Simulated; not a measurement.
# SiGeHO (doublet): correlated methods under varied settings at a displaced geometry (v1)

Aim: run SiGeHO (doublet) at one geometry under a spread of methods and options, and see what each costs and gives.

The runs use an electronic-structure code, Gaussian basis; the settings change from run to run.

20 further runs of the same task are left out: 8 that didn't finish, 12 set aside as unsound or not needed. Runs told in other sessions of the task aren't counted.

## Step 1: The geometry

The geometry is a PBE0/def2-TZVP stationary point (not a proven minimum) with its atoms shifted at random (size 0.040 Å). No spin-orbit coupling is included. The filled d shell of Ge may be among the frozen orbitals whatever the setting's name suggests.

4 atoms, charge 0, spin multiplicity 2.

Atoms are counted from 1 here; the program's logs count them from 0.

Bond lengths: O1–Ge2 2.096 Å, O1–Si3 1.827 Å, O1–H4 1.005 Å, Ge2–Si3 2.321 Å. Angles: Ge2–O1–Si3 72.2°, Ge2–O1–H4 124.0°, Si3–O1–H4 124.0°, O1–Ge2–Si3 48.5°, O1–Si3–Ge2 59.3°.

As a file:

```
O     0.08346   -1.13850    0.94157
Ge   -0.01927    0.03952   -0.78860
Si    0.02405    0.61182    1.46034
H    -0.60622   -1.82449    1.19569
```

## Step 2: HF (ROHF)/STO-3G

Input file in.yaml:

```yaml
crystal:
  periodic: [false, false, false]
  atoms:
    - {symbol: O, position_ang: [0.083462, -1.138501, 0.941568]}
    - {symbol: Ge, position_ang: [-0.019270, 0.039524, -0.788603]}
    - {symbol: Si, position_ang: [0.024050, 0.611822, 1.460342]}
    - {symbol: H, position_ang: [-0.606218, -1.824495, 1.195694]}
basis:
  gaussian: {orbitals: STO-3G}
magnetization: {spin_polarized: false, initial_magnetization: 1}
hamiltonian: {xc: hf}
output: {orbitals: {seedname: orbitals}}
```

On the command line:

```sh
dft run in.yaml --threads 1 --pin off --events-out ev --progress --plain --max-ram 2393MiB
```

Output:

```text
Functional definition: HF
  name "HF"
  cite "Fock, Z. Phys. 61, 126 (1930) doi:10.1007/BF01340294"
  parent pbe
  exchange = exact_x
  correlation = 0
357 factors; integrals over basis functions are off by at most 2.6e-5 eV
mean field evaluation 1: about -65623.5612 eV, gradient 1.5e1 eV
mean field evaluation 2: about -65623.6206 eV, gradient 1.5e1 eV
mean field evaluation 4: about -65624.5635 eV, gradient 1.9e0 eV
mean field evaluation 8: about -65624.6498 eV, gradient 9.6e-2 eV
mean field evaluation 16: about -65622.4976 eV, gradient 8.3e0 eV
mean field -65624.64948985 eV, -2411.6613867668 hartree, gradient 1.8e-5 eV, S^2 0.750000; 1 other end points of the search recorded, 0 dependent functions left out
reference -65624.64948985 eV, -2411.6613867668 hartree; 28, 27 occupied and 5, 6 virtual orbitals, 357 factors
Total energy: -65624.64948985 eV, -2411.6613867668 hartree
```

It took 0.39 s on 1 thread of Arm Neoverse V1, shared host.

## Step 3: CCSDTQ on ROHF/STO-3G

Changes to in.yaml since step 2:

```diff
@@ -10,3 +10,3 @@
 magnetization: {spin_polarized: false, initial_magnetization: 1}
-hamiltonian: {xc: hf}
-output: {orbitals: {seedname: orbitals}}
+correlation: {method: ccsdtq, electrons: outside_noble_gas}
+scf: {omitted_lower_state_checks: [cluster_reference]}
```

The command is unchanged.

Output (excerpt; [...] marks lines left out):

```text
Functional definition: HF
  name "HF"
  cite "Fock, Z. Phys. 61, 126 (1930) doi:10.1007/BF01340294"
  parent pbe
[...]
504 factors; integrals over basis functions are off by at most 5.2e-8 eV
[...]
mean field -65624.64974626 eV, -2411.6613961899 hartree, gradient 2.6e-6 eV, S^2 0.750000; 2 other end points of the search recorded, 0 dependent functions left out
20 core orbitals not correlated, not the lowest: weight in the atoms' cores, before any rotation towards them, 0.545 or more for the frozen orbitals, at most 0.491 for the correlated occupied ones
reference -65624.64974626 eV, -2411.6613961899 hartree; 8, 7 occupied and 5, 6 virtual orbitals, 504 factors
second order -2.78207396 eV of doubles, -0.00898335 eV of singles
cycle   1  -3.14092978 eV  change   -3.5e-1 eV  update   1.2e-1
[...]
cycle  34  -3.83854597 eV  change    7.9e-8 eV  update   1.3e-6
Total energy: -65628.48829224 eV, -2411.8024601526 hartree
Checks for a lower state left out: cluster_reference
```

It took 45 s on 1 thread of Arm Neoverse V1, shared host; peak memory 0.26 GiB.

From the report: correlation -3.8385 eV; T1 0.052; largest double amplitude 0.10.

## Step 4: CCSDT on ROHF/STO-3G

Changes to in.yaml since step 3:

```diff
@@ -8,5 +8,5 @@
 basis:
-  gaussian: {orbitals: STO-3G}
+  gaussian: {orbitals: STO-3G, point_charges: [{charge: -0.50, position_ang: [3.573, 0.935, 0.402]}]}
 magnetization: {spin_polarized: false, initial_magnetization: 1}
-correlation: {method: ccsdtq, electrons: outside_noble_gas}
-scf: {omitted_lower_state_checks: [cluster_reference]}
+correlation: {method: ccsdt, electrons: all}
+scf: {lower_state_search: full}
```

Launched as before.

Output (excerpt; [...] marks lines left out):

```text
Functional definition: HF
  name "HF"
  cite "Fock, Z. Phys. 61, 126 (1930) doi:10.1007/BF01340294"
  parent pbe
[...]
504 factors; integrals over basis functions are off by at most 5.2e-8 eV
[...]
mean field -65624.74400487 eV, -2411.6648601300 hartree, gradient 2.2e-6 eV, S^2 0.750000; 10 other end points of the search recorded, 0 dependent functions left out
[...]
determinant -65624.74400487 eV, -2411.6648601300 hartree, with singles and doubles -65628.41291571 eV, -2411.7996901163 hartree
determinant -65623.04942993 eV, -2411.6025856496 hartree, with singles and doubles -65627.71720441 eV, -2411.7741231977 hartree
determinant -65621.72173964 eV, -2411.5537939313 hartree, with singles and doubles -65625.20054984 eV, -2411.6816378479 hartree
determinant -65621.70285782 eV, -2411.5531000370 hartree, with singles and doubles -65625.84731132 eV, -2411.7054058941 hartree
reference -65624.74400487 eV, -2411.6648601300 hartree; 28, 27 occupied and 5, 6 virtual orbitals, 504 factors
second order -2.87168536 eV of doubles, -0.00960648 eV of singles
cycle   1  -3.21785813 eV  change   -3.4e-1 eV  update   1.2e-1
[...]
cycle  35  -3.90680678 eV  change   -5.1e-7 eV  update   5.9e-6
Total energy: -65628.65081165 eV, -2411.8084326310 hartree
```

Run time: 50 s. Hardware: 1 thread of Arm Neoverse V1, shared host; peak memory 0.31 GiB.

From the report: correlation -3.9068 eV; T1 0.026; largest double amplitude 0.09.

## Step 5: MP2 on UHF/cc-pVDZ

Input file in.yaml:

```yaml
crystal:
  periodic: [false, false, false]
  atoms:
    - {symbol: O, position_ang: [0.083462, -1.138501, 0.941568]}
    - {symbol: Ge, position_ang: [-0.019270, 0.039524, -0.788603]}
    - {symbol: Si, position_ang: [0.024050, 0.611822, 1.460342]}
    - {symbol: H, position_ang: [-0.606218, -1.824495, 1.195694]}
basis:
  gaussian: {orbitals: cc-pVDZ}
magnetization: {spin_polarized: true, initial_magnetization: 1}
correlation: {method: mp2, electrons: valence}
scf: {lower_state_search: off}
```

The command is unchanged.

Output (excerpt; [...] marks lines left out):

```text
Functional definition: HF
  name "HF"
  cite "Fock, Z. Phys. 61, 126 (1930) doi:10.1007/BF01340294"
  parent pbe
[...]
685 factors; integrals over basis functions are off by at most 1.2e-3 eV
[...]
mean field -66386.68699984 eV, -2439.6657487316 hartree, gradient 1.5e-6 eV, S^2 0.915705; 0 other end points of the search recorded, 0 dependent functions left out
15 core orbitals not correlated: weight in the atoms' cores, before any rotation towards them, 1.000 or more for the frozen orbitals, at most 0.000 for the correlated occupied ones
reference -66386.68699984 eV, -2439.6657487316 hartree; 13, 12 occupied and 36, 37 virtual orbitals, 685 factors
second order -9.45204115 eV of doubles, -0.00000000 eV of singles
Total energy: -66396.13904099 eV, -2440.0131048371 hartree
Checks for a lower state left out: stability, starts, cluster_reference, orbital_swaps, neighbouring_geometries, increment
```

Wall time 1.7 s (1 thread of Arm Neoverse V1, shared host).

From the report: ⟨S²⟩ of the determinant 0.916 (pure doublet: 0.75).

## Step 6: MP2 on UHF/cc-pVDZ

Changes to in.yaml since step 5:

```diff
@@ -11,2 +11 @@
 correlation: {method: mp2, electrons: valence}
-scf: {lower_state_search: off}
```

Launched as before.

Output (excerpt; [...] marks lines left out):

```text
Functional definition: HF
  name "HF"
  cite "Fock, Z. Phys. 61, 126 (1930) doi:10.1007/BF01340294"
  parent pbe
[...]
685 factors; integrals over basis functions are off by at most 1.2e-3 eV
[...]
mean field -66386.68699984 eV, -2439.6657487316 hartree, gradient 1.5e-6 eV, S^2 0.915705; 8 other end points of the search recorded, 0 dependent functions left out
15 core orbitals not correlated: weight in the atoms' cores, before any rotation towards them, 1.000 or more for the frozen orbitals, at most 0.000 for the correlated occupied ones
reference -66386.68699984 eV, -2439.6657487316 hartree; 13, 12 occupied and 36, 37 virtual orbitals, 685 factors
second order -9.45204115 eV of doubles, -0.00000000 eV of singles
Total energy: -66396.13904099 eV, -2440.0131048371 hartree
```

It took 6.5 s on 1 thread of Arm Neoverse V1, shared host.

From the report: ⟨S²⟩ of the determinant 0.916 (pure doublet: 0.75).

## Step 7: HF (ROHF)/6-31G*

Changes to in.yaml since step 6:

```diff
@@ -8,4 +8,5 @@
 basis:
-  gaussian: {orbitals: cc-pVDZ}
-magnetization: {spin_polarized: true, initial_magnetization: 1}
-correlation: {method: mp2, electrons: valence}
+  gaussian: {orbitals: "6-31G*"}
+magnetization: {spin_polarized: false, initial_magnetization: 1}
+hamiltonian: {xc: hf}
+output: {forces: true, orbitals: {seedname: orbitals}}
```

Launched as before.

Output (excerpt; [...] marks lines left out):

```text
Functional definition: HF
  name "HF"
  cite "Fock, Z. Phys. 61, 126 (1930) doi:10.1007/BF01340294"
  parent pbe
[...]
633 factors; integrals over basis functions are off by at most 1.1e-3 eV
[...]
mean field -66378.95174860 eV, -2439.3814834917 hartree, gradient 2.8e-5 eV, S^2 0.750000; 0 other end points of the search recorded, 0 dependent functions left out
[...]
reference -66378.95174860 eV, -2439.3814834917 hartree; 28, 27 occupied and 43, 44 virtual orbitals, 633 factors
Total energy: -66378.95174860 eV, -2439.3814834917 hartree
Atom 0 at     0.083462    -1.138501     0.941568 Å, force    -1.912936    -1.675896     0.857173 eV/Å
Atom 1 at    -0.019270     0.039524    -0.788603 Å, force     0.039625     0.131363    -0.543803 eV/Å
Atom 2 at     0.024050     0.611822     1.460342 Å, force    -0.023269    -0.343290     0.205237 eV/Å
Atom 3 at    -0.606218    -1.824495     1.195694 Å, force     1.896580     1.887823    -0.518606 eV/Å
Dipole moment:    -0.214353    -0.098743     0.125798 e Å
```

Run time: 3.4 s. Hardware: 1 thread of Arm Neoverse V1, shared host.

## Step 8: The runs in one table

| level | correlated | functions | energy (eV) | time |
| --- | --- | --- | --- | --- |
| HF (ROHF)/STO-3G |  | 33 | -65624.6495 | 0.39 s |
| CCSDTQ on ROHF/STO-3G | outside noble gas | 33 | -65628.4883 | 45 s |
| CCSDT on ROHF/STO-3G (beside a point charge) | all | 33 | -65628.6508 | 50 s |
| MP2 on UHF/cc-pVDZ | valence | 64 | -66396.1390 | 1.7 s |
| MP2 on UHF/cc-pVDZ | valence | 64 | -66396.1390 | 6.5 s |
| HF (ROHF)/6-31G* |  | 71 | -66378.9517 | 3.4 s |

## Step 9: Outcome

| quantity | value |
| --- | --- |
| runs | 6 |
| quickest | HF (ROHF)/STO-3G, 0.39 s |
| slowest | CCSDT on ROHF/STO-3G (beside a point charge), 50 s |

What this shows: Total energies in different bases, with other cores or another treatment of relativity can't be set against each other. «valence» and «outside noble gas» are the program's key words; the logs give how many orbitals each freezes, and for Ga to Kr the 3d shell needn't follow the word's plain sense. CCSDT on ROHF/STO-3G (beside a point charge) took 128 times as long as HF (ROHF)/STO-3G; the jobs differ in more than the method.
